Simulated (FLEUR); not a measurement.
# SnSe2 (P-3m1) in FLEUR: a series of runs

One crystal, SnSe2, is run at these levels: PBE; tasks: equation of state.

Program: FLEUR MaX-R8.1 (later development tree). These are calculated values, not measurements. Logs are shortened: lines on timing, memory, paths and dates and some standing lists are left out, and cuts for length are marked.

## 1. The crystal as given

Symmetry: P-3m1, No. 164, trigonal system. The conventional cell has a = 3.811 Å, b = 3.811 Å, c = 6.136 Å, α = 90.00°, β = 90.00°, γ = 120.00°. Sn (site symmetry -3m) is surrounded by 6 Se at 2.68 Å. Se (site symmetry 3m) has 3 Sn at 2.68 Å as nearest neighbours.

## 2. Equation of state, PBE, 24.18 Å³/atom (volume scaled by 0.94)

The input, inp.xml:

```xml
<?xml version="1.0" encoding="UTF-8" standalone="no"?>
<fleurInput fleurInputVersion="0.39">
   <comment>
      SnSe2                                                                                               
   </comment>
   <calculationSetup>
      <cutoffs Kmax="4.43" Gmax="13.7" GmaxXC="13.7" numbands="0"/>
      <scfLoop itmax="60" minDistance="0.00001" maxIterBroyd="15" imix="Anderson" alpha="0.05" precondParam="0.0" spinf="2.0" sdNocoIR="T"/>
      <coreElectrons ctail="T" frcor="F" kcrel="0" coretail_lmax="0"/>
      <xcFunctional name="pbe" relativisticCorrections="F"/>
      <magnetism jspins="1"/>
      <soc l_soc="F" theta="0.0" phi="0.0" spav="F"/>
      <expertModes spex="0" secvar="F"/>
      <geometryOptimization l_f="F" forcealpha="1.0" forcemix="BFGS" epsdisp="0.00001" epsforce="0.00001"/>
      <ldaU l_linMix="F" mixParam="0.05" spinf="1.0"/>
   </calculationSetup>
   <cell>
      <bzIntegration valenceElectrons="54.0" mode="hist" fermiSmearingEnergy="0.00183747">
         <kPointListSelection listName="default-1"/>
         <!-- k-points included here -->
         <xi:include xmlns:xi="http://www.w3.org/2001/XInclude" href="kpts.xml"> </xi:include>
      </bzIntegration>
      <!-- symmetry operations included here -->
      <xi:include xmlns:xi="http://www.w3.org/2001/XInclude" href="sym.xml"> </xi:include>
      <bulkLattice scale="0.9795861087">
         <bravaisMatrix>
            <row-1>    7.2017462608505998     0.0000000000000000     0.0000000000000000</row-1>
            <row-2>   -3.6008731304252999     6.2368952134637015     0.0000000000000000</row-2>
            <row-3>    0.0000000000000000     0.0000000000000000    11.5953595005455998</row-3>
         </bravaisMatrix>
      </bulkLattice>
   </cell>
   <atomSpecies>
      <species name="Tin (Sn)" element="Sn" atomicNumber="50">
         <mtSphere radius="2.34" gridPoints="797" logIncrement="0.016"/>
         <atomicCutoffs lmax="10" lnonsphr="10"/>
         <electronConfig flipSpins="F">
            <coreConfig>(1s1/2) (2s1/2) (2p1/2) (2p3/2) (3s1/2) (3p1/2) (3p3/2) (3d3/2) (3d5/2)</coreConfig>
            <valenceConfig>(4s1/2) (4p1/2) (4p3/2) (5s1/2) (4d3/2) (4d5/2) (5p1/2) (5p3/2)</valenceConfig>
            <stateOccupation state="(5p1/2)" spinUp="0.333333" spinDown="0.333333"/>
            <stateOccupation state="(5p3/2)" spinUp="0.666667" spinDown="0.666667"/>
         </electronConfig>
         <energyParameters s="5" p="5" d="4" f="4"/>
         <lo type="SCLO" l="0" n="4" eDeriv="0"/>
         <lo type="SCLO" l="1" n="4" eDeriv="0"/>
         <lo type="SCLO" l="1" n="4" eDeriv="1"/>
         <lo type="SCLO" l="2" n="4" eDeriv="2"/>
         <lo type="SCLO" l="3" n="4" eDeriv="2"/>
      </species>
      <species name="Selenium (Se)" element="Se" atomicNumber="34">
         <mtSphere radius="2.21" gridPoints="753" logIncrement="0.017"/>
         <atomicCutoffs lmax="9" lnonsphr="9"/>
         <electronConfig flipSpins="F">
            <coreConfig>(1s1/2) (2s1/2) (2p1/2) (2p3/2) (3s1/2) (3p1/2) (3p3/2)</coreConfig>
            <valenceConfig>(3d3/2) (3d5/2) (4s1/2) (4p1/2) (4p3/2)</valenceConfig>
            <stateOccupation state="(4p1/2)" spinUp="0.666667" spinDown="0.666667"/>
            <stateOccupation state="(4p3/2)" spinUp="1.333333" spinDown="1.333333"/>
         </electronConfig>
         <energyParameters s="4" p="4" d="4" f="4"/>
         <lo type="SCLO" l="2" n="3" eDeriv="0"/>
         <lo type="SCLO" l="0" n="4" eDeriv="2"/>
         <lo type="SCLO" l="1" n="4" eDeriv="2"/>
         <lo type="SCLO" l="3" n="4" eDeriv="2"/>
      </species>
   </atomSpecies>
   <atomGroups>
      <atomGroup species="Tin (Sn)">
         <relPos label="                   1">.0000000000 .0000000000 .0000000000</relPos>
         <force calculate="T" relaxXYZ="TTT"/>
      </atomGroup>
      <atomGroup species="Selenium (Se)">
         <relPos label="                   2">-1.000/3.000 1.000/3.000 -.2490000000</relPos>
         <relPos label="                   3">1.000/3.000 -1.000/3.000 .2490000000</relPos>
         <force calculate="T" relaxXYZ="TTT"/>
      </atomGroup>
   </atomGroups>
   <output dos="F" band="F" slice="F">
      <checks vchk="F" cdinf="F"/>
      <bandDOS minEnergy="-.5*Htr" maxEnergy="0.5*Htr" sigma="0.015" storeEVData="T"/>
      <vacuumDOS vacdos="F" integ="F" star="F" nstars="0" locx1="0.0" locy1="0.0" locx2="0.0" locy2="0.0" nstm="0" tworkf="0.0"/>
      <unfoldingBand unfoldBand="F" supercellX="1" supercellY="1" supercellZ="1"/>
      <plotting iplot="0" polar="F">
         <plot TwoD="T" vec1="  1.0  0.0  0.0" vec2="  0.0  1.0  0.0" vec3="  0.0  0.0  1.0" zero="  0.0  0.0  0.0" file="plot"/>
      </plotting>
      <chargeDensitySlicing numkpt="0" minEigenval="0.0" maxEigenval="0.0" nnne="0" pallst="F"/>
      <specialOutput eonly="F"/>
      <moessbauerParams electricFieldGradient="T" isomerShift="T" coreHyperfine="T" valenceHyperfine="T"/>
      <magneticCircularDichroism mcd="F" energyLo="-10.0" energyUp="0.0"/>
   </output>
  <!-- We include the file relax.xml here to enable relaxations (see documentation) -->
  <xi:include xmlns:xi="http://www.w3.org/2001/XInclude" href="relax.xml"> <xi:fallback/> </xi:include>
</fleurInput>
```

Potentials or basis: all-electron, FLAPW.

Command:

```
$ inpgen -f crystal.txt -profile fastHighL
$ # inp.xml edited to the form shown
$ fleur_MPI -warn_only
```

The log of the run:

```text
Welcome to FLEUR        (www.flapw.de)
      MaX-Release 8.1          (www.max-centre.eu)

 ========== k-point set info ==========
 Selected k-point list: default-1
 k-point list type: mesh
 8 x 8 x 5
 Number of k points: 40

 ------------Calculation Setup---------------------------
 Number of MPI-tasks      :            1
 Number of PE/node        :            1
 Number of OMP-threads    :            1
 Most efficient MPI parallelization for:
           1           2           4           5           8          10          20          40
 Additional eigenvalue parallelization possible
 Number of basis functions:          841
 Approximate size of matrices (H+S) per k-point:         0.011 GB
 --------------------------------------------------------
************FLEUR-Warning*****************
Error message: core-state search did not converge within the iteration limit; Continue with best solution found?
Error occurred in subroutine: differ
Hint: n=5 l=0 j=0.50000 state of atom with Z=50: achieved |de|=9.6514E-07, target=1.0000E-07. A finer radial mesh (smaller logIncrement / more gridPoints) may help reach full convergence.
Error from PE:0/1
*****************************************
 Iteration:     1   Distance:       6.50780215 me/bohr^3
 Iteration:     2   Distance:       6.02867332 me/bohr^3
 Iteration:     3   Distance:       2.77813331 me/bohr^3
 Iteration:     4   Distance:       0.84948470 me/bohr^3
 Iteration:     5   Distance:       0.74096489 me/bohr^3
 Iteration:     6   Distance:       0.14886230 me/bohr^3
 Iteration:     7   Distance:       0.05914303 me/bohr^3
 Iteration:     8   Distance:       0.05045185 me/bohr^3
 Iteration:     9   Distance:       0.01550181 me/bohr^3
 Iteration:    10   Distance:       0.00358470 me/bohr^3
 Iteration:    11   Distance:       0.00254936 me/bohr^3
 Iteration:    12   Distance:       0.00027026 me/bohr^3
 Iteration:    13   Distance:       0.00010687 me/bohr^3
 Iteration:    14   Distance:       0.00003872 me/bohr^3
 Iteration:    15   Distance:       0.00000443 me/bohr^3

 ********************************************************************
 Run finished successfully
 Stop message:
   all done
 ********************************************************************
```

Wall time 2.3 min (1 thread of Arm Neoverse V2, shared host); peak memory 0.1 GiB.

What came out:

| Property | Result |
| --- | --- |
| Free energy | -300402.4519 eV |
| Band gap on the k mesh | 0.89 eV, indirect (least direct gap 1.40 eV) |
| Valence electrons inside the program's atomic spheres | Sn 19.49; Se 13.98 (radii Sn 2.34, Se 2.21 bohr) |

Caveat: spin-orbit coupling is left out, which moves the levels of the heavy elements; an odd mesh through Γ misses points on the zone boundary, where band edges often lie; this functional lacks dispersion, which binds the layers, so the pressure and a relaxed spacing across them are unreliable.

## 3. Equation of state, PBE, 24.70 Å³/atom (volume scaled by 0.96)

inp.xml, as its differences from that of step 2:

```diff
@@ -24,3 +24,3 @@
       <xi:include xmlns:xi="http://www.w3.org/2001/XInclude" href="sym.xml"> </xi:include>
-      <bulkLattice scale="0.9795861087">
+      <bulkLattice scale="0.9864848297">
          <bravaisMatrix>
```

Potentials or basis: all-electron, FLAPW.

Command:

```
$ inpgen -f crystal.txt -profile fastHighL
$ # inp.xml edited to the form shown
$ fleur_MPI -warn_only
```

Run time: 2.3 min. Hardware: 1 thread of Arm Neoverse V2, shared host; peak memory 0.1 GiB.

Results (log left out):

```
Free energy                                           : -300402.5508 eV
Band gap on the k mesh                                : 0.86 eV, indirect (least direct gap 1.30 eV)
Valence electrons inside the program's atomic spheres : Sn 19.47; Se 13.97 (radii Sn 2.34, Se 2.21 bohr)
```

Caveat: spin-orbit coupling is left out, which moves the levels of the heavy elements; an odd mesh through Γ misses points on the zone boundary, where band edges often lie; this functional lacks dispersion, which binds the layers, so the pressure and a relaxed spacing across them are unreliable.

## 4. Equation of state, PBE, 25.73 Å³/atom

inp.xml, as its differences from that of step 3:

```diff
@@ -24,3 +24,3 @@
       <xi:include xmlns:xi="http://www.w3.org/2001/XInclude" href="sym.xml"> </xi:include>
-      <bulkLattice scale="0.9864848297">
+      <bulkLattice scale="1.0000000000">
          <bravaisMatrix>
```

Command:

```
$ inpgen -f crystal.txt -profile fastHighL
$ # inp.xml edited to the form shown
$ fleur_MPI -warn_only
```

It took 2.6 min on 1 thread of Arm Neoverse V2, shared host; peak memory 0.1 GiB.

It converged, with:

| Quantity | Value |
| --- | --- |
| Free energy | -300402.6915 eV |
| Band gap on the k mesh | 0.81 eV, indirect (least direct gap 1.11 eV) |
| Valence electrons inside the program's atomic spheres | Sn 19.43; Se 13.94 (radii Sn 2.34, Se 2.21 bohr) |

Caveat: spin-orbit coupling is left out, which moves the levels of the heavy elements; an odd mesh through Γ misses points on the zone boundary, where band edges often lie; this functional lacks dispersion, which binds the layers, so the pressure and a relaxed spacing across them are unreliable.

## 5. Equation of state, PBE, 26.76 Å³/atom (volume scaled by 1.04)

inp.xml, as its differences from that of step 4:

```diff
@@ -24,3 +24,3 @@
       <xi:include xmlns:xi="http://www.w3.org/2001/XInclude" href="sym.xml"> </xi:include>
-      <bulkLattice scale="1.0000000000">
+      <bulkLattice scale="1.0131594038">
          <bravaisMatrix>
```

Command:

```
$ inpgen -f crystal.txt -profile fastHighL
$ # inp.xml edited to the form shown
$ fleur_MPI -warn_only
```

Run time: 3.2 min. Hardware: 1 thread of Arm Neoverse V2, shared host; peak memory 0.1 GiB.

The run converged. Its results:

- Free energy: -300402.7687 eV
- Band gap on the k mesh: 0.76 eV, indirect (least direct gap 0.94 eV)
- Valence electrons inside the program's atomic spheres: Sn 19.40; Se 13.91 (radii Sn 2.34, Se 2.21 bohr)

Caveat: spin-orbit coupling is left out, which moves the levels of the heavy elements; an odd mesh through Γ misses points on the zone boundary, where band edges often lie; this functional lacks dispersion, which binds the layers, so the pressure and a relaxed spacing across them are unreliable.

## 6. Equation of state, PBE, 27.27 Å³/atom (volume scaled by 1.06)

inp.xml, as its differences from that of step 5:

```diff
@@ -24,3 +24,3 @@
       <xi:include xmlns:xi="http://www.w3.org/2001/XInclude" href="sym.xml"> </xi:include>
-      <bulkLattice scale="1.0131594038">
+      <bulkLattice scale="1.0196128224">
          <bravaisMatrix>
```

Potentials or basis: all-electron, FLAPW.

Command:

```
$ inpgen -f crystal.txt -profile fastHighL
$ # inp.xml edited to the form shown
$ fleur_MPI -warn_only
```

Wall time 3.3 min (1 thread of Arm Neoverse V2, shared host); peak memory 0.1 GiB.

The run converged. Its results:

```yaml
Free_energy: -300402.7874 eV
Band_gap_on_the_k_mesh: 0.73 eV, indirect (least direct gap 0.87 eV)
Valence_electrons_inside_the_program's_atomic_spheres: Sn 19.39; Se 13.90 (radii Sn 2.34, Se 2.21 bohr)
```

Caveat: spin-orbit coupling is left out, which moves the levels of the heavy elements; an odd mesh through Γ misses points on the zone boundary, where band edges often lie; this functional lacks dispersion, which binds the layers, so the pressure and a relaxed spacing across them are unreliable.

## 7. Equation of state, PBE

Potentials or basis: all-electron, FLAPW.

No new run: the results of the series are fitted here.

What came out:

```yaml
Equilibrium_volume: "27.88 Å³/atom (rough: see the caveat)"
Bulk_modulus_at_fixed_shape_and_positions: 57 GPa (rough)
```

Energy against volume, from the lowest point:
| volume (Å³/atom) | energy (meV/atom) |
| --- | --- |
| 24.182 | 111.84 |
| 24.697 | 78.86 |
| 25.726 | 31.96 |
| 26.755 | 6.23 |
| 27.270 | 0.00 |

Caveat: the minimum lies near or beyond the end of the volumes run; the cell was scaled at fixed shape and fractional positions, which overstates the stiffness of a crystal with free parameters, most of all of layers and chains; this functional lacks dispersion, which binds the layers, so the pressure and a relaxed spacing across them are unreliable.
